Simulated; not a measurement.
# LaSb2Au (P4/nmm): cell relaxations under several functionals, by script

Wanted for LaSb2Au (P4/nmm): cell relaxations under several functionals.

Computed with an electronic-structure code through its Python package. The levels of theory stand in the script.

## 1. The system

Symmetry: P4/nmm, No. 129, tetragonal system. Conventional cell: a = 4.436 Å, b = 4.436 Å, c = 10.432 Å, α = 90.00°, β = 90.00°, γ = 90.00°. La (site symmetry 4mm) is surrounded by 8 Sb at 3.24 to 3.45 Å and 4 Au at 3.40 Å. Sb (site symmetry 4mm) has 4 Au at 2.84 Å and 4 La at 3.24 Å in its first shell of neighbours. Around Sb (site symmetry -4m2) lie 4 Sb at 3.14 Å and 4 La at 3.45 Å. Around Au (site symmetry -4m2) lie 4 Sb at 2.84 Å and 4 Au at 3.14 Å.

Input file POSCAR_lasb2au:

```text
LaSb2Au
1.0
   4.43600000    0.00000000    0.00000000
   0.00000000    4.43600000    0.00000000
   0.00000000    0.00000000   10.43200000
La Sb Au
2 4 2
Direct
   0.50000000    0.00000000    0.75315000
   0.00000000    0.50000000    0.24685000
   0.50000000    0.00000000    0.16940000
   0.00000000    0.50000000    0.83060000
   0.00000000    0.00000000    0.50000000
   0.50000000    0.50000000    0.50000000
   0.00000000    0.00000000    0.00000000
   0.50000000    0.50000000    0.00000000
```

## 2. The script

Input file lattice.py:

```python
"""How the lattice of LaSb2Au depends on the functional."""

import dft as az
from ase.io import read
import numpy as np

def edges_and_angles(cell):
    cell = np.asarray(cell)
    a, b, c = np.linalg.norm(cell, axis=1)
    cosines = cell[1] @ cell[2] / (b * c), cell[0] @ cell[2] / (a * c), cell[0] @ cell[1] / (a * b)
    return (a, b, c, *np.degrees(np.arccos(cosines)))

atoms = read("POSCAR_lasb2au", format="vasp")
xtal = az.Crystal.from_ase(atoms)

calc = (
    xtal.calculation()
    .kpoints(mesh=(6, 6, 3))
    .occupations(az.OccupationsMethod.GAUSSIAN, width=0.1)
    .mixing("msr1", beta=0.7)
    .scf(extra_bands=8)
    .relax(cell=True, force_tolerance=0.05)
)

levels = [("pbesol", "none"), ("blyp", "d3bj"), ("lda", "none")]
print("level            a       b       c    alpha   beta  gamma  V/atom  steps")
for name, dispersion in levels:
    seen = []
    run = calc.functional(name, dispersion=dispersion).session().plan()
    outcome = run.execute(on_event=lambda e: seen.append(e) if e["event"] == "relax_step" else None)
    cell = outcome.lattice.cell_ang
    label = name if dispersion == "none" else f"{name}+{dispersion}"
    print("{:13s} {:7.4f} {:7.4f} {:7.4f} {:6.2f} {:6.2f} {:6.2f}".format(label, *edges_and_angles(cell)), f"{abs(np.linalg.det(cell)) / len(outcome.lattice.sites):7.3f} {len(seen):5d}")
```

## 3. The calls as engine input

The package turns the script's settings into the engine's input (first run):

```yaml
crystal:
  lattice:
    - [4.436, 0.0, 0.0]
    - [0.0, 4.436, 0.0]
    - [0.0, 0.0, 10.432]
  atoms:
    - { symbol: La, position: [0.5, 0.0, 0.75315] }
    - { symbol: La, position: [0.0, 0.5, 0.24685] }
    - { symbol: Sb, position: [0.5, 0.0, 0.1694] }
    - { symbol: Sb, position: [0.0, 0.5, 0.8306] }
    - { symbol: Sb, position: [0.0, 0.0, 0.5] }
    - { symbol: Sb, position: [0.5, 0.5, 0.5] }
    - { symbol: Au, position: [0.0, 0.0, 0.0] }
    - { symbol: Au, position: [0.5, 0.5, 0.0] }
kpoints:
  mp_grid:
    grid: [6, 6, 3]
hamiltonian:
  xc: pbesol
  dispersion: none
scf:
  n_extra_bands: 8
  mixing:
    algorithm: msr1
    beta: 0.7
  occupations:
    method: gaussian
    width: 0.1
relax:
  f_tol: 0.05
  cell: {}
```

## 4. Running it

The run is started by

```console
> python lattice.py
```

What it wrote:

```text
level            a       b       c    alpha   beta  gamma  V/atom  steps
DeckWarning: basis.ecutwfc = 420 eV, auto-derived from the records' recommended cutoffs: set by La (normal level)
pbesol         4.4126  4.4126 10.4040  90.00  90.00  90.00  25.322     5
blyp+d3bj      4.4290  4.4290 10.4239  90.00  90.00  90.00  25.560     6
lda            4.3785  4.3785 10.3253  90.00  90.00  90.00  24.744     6
```

(Warnings from the package without file and line.)

Wall time 2.7 min (1 thread of Intel Xeon 6975P-C (Granite Rapids), shared host); peak memory 0.73 GiB.

## 5. What changed from run to run

The engine's inputs for the other runs:

Run 2, against run 1:

```diff
@@ -19,2 +19,2 @@
-  xc: pbesol
-  dispersion: none
+  xc: blyp
+  dispersion: d3bj
```

Run 3, against run 1:

```diff
@@ -19 +19 @@
-  xc: pbesol
+  xc: lda
```

## 6. The runs side by side

One row for each of the 3 runs:

```csv
run,functional,dispersion,energy (eV/atom),final volume (Å³/atom),pressure (GPa),SCF cycles in all,CPU time (s)
1,pbesol,none,-7996.9425,25.32,0.00,35,46
2,blyp,d3bj,-8113.8065,25.56,0.02,43,57
3,lda,none,-7903.9979,24.74,0.01,44,59
```

Energies are free energies F = E - TS of the smeared occupations. Totals hang on method, basis and potentials, so only like runs compare.

## 7. The relaxation of run 1, step by step

The steps of the relaxation:

```csv
step,energy from step 1 (eV/cell),largest force component (eV/Å),pressure (GPa),volume (Å³)
1,0.0000,0.2608,-0.67,205.28
2,-0.0043,0.2192,0.68,199.95
3,-0.0222,0.0151,-0.07,202.71
4,-0.0224,0.0045,0.00,202.58
5,-0.0218,0.0045,0.00,202.58
```

Step 1 is the start. Step 5 repeats the geometry before it on a plane-wave basis chosen anew for that cell, so its energy need not be comparable with the rows above.

|  | before | after | change |
| --- | --- | --- | --- |
| a (Å) | 4.436 | 4.413 | -0.5 % |
| b (Å) | 4.436 | 4.413 | -0.5 % |
| c (Å) | 10.432 | 10.404 | -0.3 % |
| volume (Å³/atom) | 25.66 | 25.32 | -1.3 % |
| shortest distance (Å) | 2.836 | 2.841 | +0.2 % |
| space group (0.01 Å) | P4/nmm | P4/nmm | same |

Forces and stress were held to the start's 16 operations: a distortion of lower symmetry was not tested.

## 8. Path of the relaxation of run 3

Step by step:

```
step  energy from step 1 (eV/cell)  largest force component (eV/Å)  pressure (GPa)  volume (Å³)
   1                        0.0000                          0.1967           -2.65       205.28
   2                        0.0112                          0.0802            3.62       190.01
   3                       -0.0722                          0.0451           -0.21       198.45
   4                       -0.0730                          0.0233           -0.05       198.01
   5                       -0.0731                          0.0054            0.01       197.95
   6                       -0.0716                          0.0055            0.01       197.95
```

Step 1 is the start. Step 6 repeats the geometry before it on a plane-wave basis chosen anew for that cell, so its energy need not be comparable with the rows above. Step 2 was tried and not accepted.

|  | before | after | change |
| --- | --- | --- | --- |
| a (Å) | 4.436 | 4.379 | -1.3 % |
| b (Å) | 4.436 | 4.379 | -1.3 % |
| c (Å) | 10.432 | 10.325 | -1.0 % |
| volume (Å³/atom) | 25.66 | 24.74 | -3.6 % |
| shortest distance (Å) | 2.836 | 2.816 | -0.7 % |
| space group (0.01 Å) | P4/nmm | P4/nmm | same |

The run keeps the 16 symmetry operations of the start, so it could not have lowered the symmetry.

## 9. Summary of results

| quantity | value |
| --- | --- |
| runs compared | 3 |
| relaxed volume | 24.74 (lda) to 25.56 Å³/atom (blyp d3bj) |

In words: From smallest to largest: LDA (24.74 Å³ an atom, -3.6 % against the start), PBEsol (25.32 Å³ an atom, -1.3 % against the start) and BLYP+D3BJ (25.56 Å³ an atom, -0.4 % against the start). The spread is 3.3 % in volume. In run 1, over 3 moves the cell shrank by 1.3 % in volume, and the space group stayed P4/nmm. In run 3, the volume shrank by 3.6 % over 3 moves, and the space group stayed P4/nmm. Caveats:
- BLYP and dispersion corrections can be off by several per cent in the lattices of metals, and by several GPa in the pressure at a fixed cell.
- For a metal this k-point mesh is coarse: on a finer one energies can move by several to tens of meV an atom and pressures by half a GPa or more, differences at one mesh by less.
- Spin-orbit coupling, which matters for elements this heavy, is left out.
